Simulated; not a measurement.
**OsPt3: a listed cell, distorted in several ways**

How do energy, forces, pressure and gap of OsPt3 change under distortions that keep the symmetry? Each case is one self-consistent run.

Program: an electronic-structure code. Level of theory: DFT PBEsol, scalar-relativistic, plane waves, PAW. These are calculated values, not measurements.

## (1) The system as given

It takes space group R-3m (No. 166, trigonal). The conventional cell has a = 2.794 Å, b = 2.794 Å, c = 27.228 Å, α = 90.00°, β = 90.00°, γ = 120.00°. Around Os (site symmetry -3m) lie 6 Pt at 2.72 Å and 6 Os at 2.79 Å. Around Pt (site symmetry 3m) lie 3 Os at 2.72 Å and 9 Pt at 2.79 to 2.85 Å. Around Pt (site symmetry -3m) lie 12 Pt at 2.79 to 2.85 Å.

Structure file:

```xyz
4
Lattice="1.3970 0.8066 9.0760 -1.3970 0.8066 9.0760 0.0000 -1.6131 9.0760" Properties=species:S:1:pos:R:3 pbc="T T T"
Os    0.0000    0.0000    0.0000
Pt    0.0000    0.0000    6.8914
Pt    0.0000    0.0000   13.6140
Pt    0.0000    0.0000   20.3366
```

The structure comes from the Materials Project (structure only).

## (2) Strain and moves within the space group

Against the listed cell: strain xx, yy, zz, yz, xz, xy = +1.2, +1.2, -1.8, +0.0, +0.0, +0.0 %; atoms moved by 0.06 Å root mean square, at most 0.08 Å.

Contents of input.yaml:

```yaml
crystal:
  lattice:
    - [1.4136701508, 0.8161828421, 8.9119946362]
    - [-1.4136701508, 0.8161828421, 8.9119946362]
    - [0.0, -1.6323656841, 8.9119946362]
  atoms:
    - { symbol: Os, position: [0.0, 0.0, 0.0] }
    - { symbol: Pt, position: [0.2499846186, 0.2499846186, 0.2499846186] }
    - { symbol: Pt, position: [0.5, 0.5, 0.5] }
    - { symbol: Pt, position: [0.7500153814, 0.7500153814, 0.7500153814] }
basis:
  ecutwfc: 420
kpoints:
  mp_grid: { grid: [18, 18, 18] }
hamiltonian:
  xc: pbesol
scf:
  occupations: { method: gaussian, width: 0.1 }
output:
  forces: true
  stress: true
  eigenvalues: true
```

The log of the run (excerpt; [...] marks lines left out):

```text
Warning: RAYON_NUM_THREADS=1 ignored (pool sized by the plan → 1); use --threads N
[...]
Pseudopotentials: kind: paw
Pseudopotential: Os, paw, valence charge 16, recommended cutoff 420 eV (normal), Os.paw
Pseudopotential: Pt, paw, valence charge 18, recommended cutoff 420 eV (normal), Pt.paw
Functional definition: PBEsol
[...]
Crystal: 4 atoms, lattice volume = 61.697 Å³
Basis set: ecut = 420 eV, 1217 PW (Γ), FFT grids on a1−a3, a2−a3, a3, exchange–correlation on 40×40×128 points (8 copies of the dense FFT grid, shifted against one another)
Bands: 42, of which v1, the nominal top of the filled ones, is band 35 counted from 1 (34 counted from 0)
Symmetry: 12 space group operations
Space group: R-3m (ITA 166), of the structure as read, at distance tolerance 4.0e-5 Å
k-points: 580 of 5832
[...]
SCF iter   1: F=—  HF=-48402.092204 eV  |F-HF|=—  |Δ(HF+E_count)|=         —  Δρ=8.76e-3  dr2=5.64e-2  ethr=1.77e-3  ⟨swp⟩=5.7  Hψ=83057  notcnv=0  defer=25
[...]
SCF iter   7: F=-48402.085329 eV  HF=-48402.085329 eV  |F-HF|=7.49e-9  |Δ(HF+E_count)|=   1.31e-8  Δρ=3.40e-6  dr2=1.14e-8  ethr=1.43e-10  ⟨swp⟩=3.1  Hψ=68174  notcnv=0
[...]
SCF converged after 7 iterations
Free energy (F): -48402.085329 eV
[...]
E sigma→0 (E₀):  -48402.072113 eV
Entropy (-TS):   -0.026431 eV (-6.608 meV/atom)
Fermi energy:    22.751592 eV
[...]
--- Forces (eV/Å), atoms counted from 1 ---
  atom   1  Os    -0.00000000     0.00000000     0.00000000
  atom   2  Pt     0.00000000     0.00000000     1.15468664
  atom   3  Pt     0.00000000     0.00000000    -0.00000000
  atom   4  Pt     0.00000000    -0.00000000    -1.15468664
[...]
--- Stress (GPa, compression-positive) ---
      -15.682631       0.000000      -0.000000
        0.000000     -15.682631       0.000000
       -0.000000       0.000000      -9.629449
  P = ⅓ Tr σ = -13.6649 GPa (-136.649 kbar)
--- Band table (eV; the first three rows and the last of 580) ---
[...]
```

Wall time 60 s (1 thread of an Arm CPU, shared host); peak memory 1.1 GiB.

## (3) A distortion that keeps the symmetry

The change: strain xx, yy, zz, yz, xz, xy = +4.8, +4.8, +3.3, +0.0, +0.0, +0.0 %; atoms moved by 0.25 Å root mean square, at most 0.35 Å.

Contents of input.yaml:

```yaml
crystal:
  lattice:
    - [1.4635711299, 0.8449931858, 9.3723292506]
    - [-1.4635711299, 0.8449931858, 9.3723292506]
    - [0.0, -1.6899863715, 9.3723292506]
  atoms:
    - { symbol: Os, position: [0.0, 0.0, 0.0] }
    - { symbol: Pt, position: [0.2401160774, 0.2401160774, 0.2401160774] }
    - { symbol: Pt, position: [0.5, 0.5, 0.5] }
    - { symbol: Pt, position: [0.7598839226, 0.7598839226, 0.7598839226] }
basis:
  ecutwfc: 420
kpoints:
  mp_grid: { grid: [18, 18, 18] }
hamiltonian:
  xc: pbesol
scf:
  occupations: { method: gaussian, width: 0.1 }
output:
  forces: true
  stress: true
  eigenvalues: true
```

The log of the run (excerpt; [...] marks lines left out):

```text
Warning: RAYON_NUM_THREADS=1 ignored (pool sized by the plan → 1); use --threads N
[...]
[... 4 set-up lines as earlier in the session ...]
[...]
Crystal: 4 atoms, lattice volume = 69.545 Å³
Basis set: ecut = 420 eV, 1345 PW (Γ), FFT grids on a1−a3, a2−a3, a3, exchange–correlation on 40×40×128 points (8 copies of the dense FFT grid, shifted against one another)
Bands: 42, of which v1, the nominal top of the filled ones, is band 35 counted from 1 (34 counted from 0)
[... 1 set-up line as earlier in the session ...]
Space group: R-3m (ITA 166), of the structure as read, at distance tolerance 4.1e-5 Å
k-points: 580 of 5832
[...]
SCF iter   1: F=—  HF=-48399.773140 eV  |F-HF|=—  |Δ(HF+E_count)|=         —  Δρ=8.66e-3  dr2=1.87e-1  ethr=1.77e-3  ⟨swp⟩=5.9  Hψ=82638  notcnv=0  defer=19
[...]
SCF iter   7: F=-48399.763392 eV  HF=-48399.763392 eV  |F-HF|=1.48e-8  |Δ(HF+E_count)|=   7.60e-9  Δρ=3.67e-6  dr2=1.79e-8  ethr=1.43e-10  ⟨swp⟩=6.6  Hψ=78249  notcnv=0
[...]
SCF converged after 7 iterations
Free energy (F): -48399.763392 eV
[...]
E sigma→0 (E₀):  -48399.744322 eV
Entropy (-TS):   -0.038140 eV (-9.535 meV/atom)
Fermi energy:    19.380217 eV
[...]
--- Forces (eV/Å), atoms counted from 1 ---
  atom   1  Os    -0.00000000    -0.00000000     0.00000000
  atom   2  Pt     0.00000000     0.00000000     2.81839897
  atom   3  Pt    -0.00000000     0.00000000     0.00000000
  atom   4  Pt     0.00000000    -0.00000000    -2.81839897
[...]
--- Stress (GPa, compression-positive) ---
      -28.589179       0.000000       0.000000
        0.000000     -28.589179       0.000000
        0.000000       0.000000     -21.778139
  P = ⅓ Tr σ = -26.3188 GPa (-263.188 kbar)
--- Band table (eV; the first three rows and the last of 580) ---
[...]
```

It took 59 s on 1 thread of an Arm CPU, shared host; peak memory 1.2 GiB.

## (4) Results

| step | case | energy (meV/atom) | pressure (GPa) | largest force (eV/Å) | gap on the mesh (eV) |
| --- | --- | --- | --- | --- | --- |
| 2 | strain and moves within the space group | +0.0 | -13.7 | 1.15 | 0.00 |
| 3 | a distortion that keeps the symmetry | +581.9 | -26.3 | 2.82 | 0.00 |

Energies are counted from step 2, with the smearing taken to zero. A gap of 0.00 means a metal on the mesh.

What this shows: Among the distorted cells of the listed formula and level the largest force, 2.82 eV/Å, acts on Pt2 in step 3. The distorted cells of the listed formula and level are metallic on the mesh. These runs have no spin-orbit coupling; with Os, Pt it would split and shift bands.
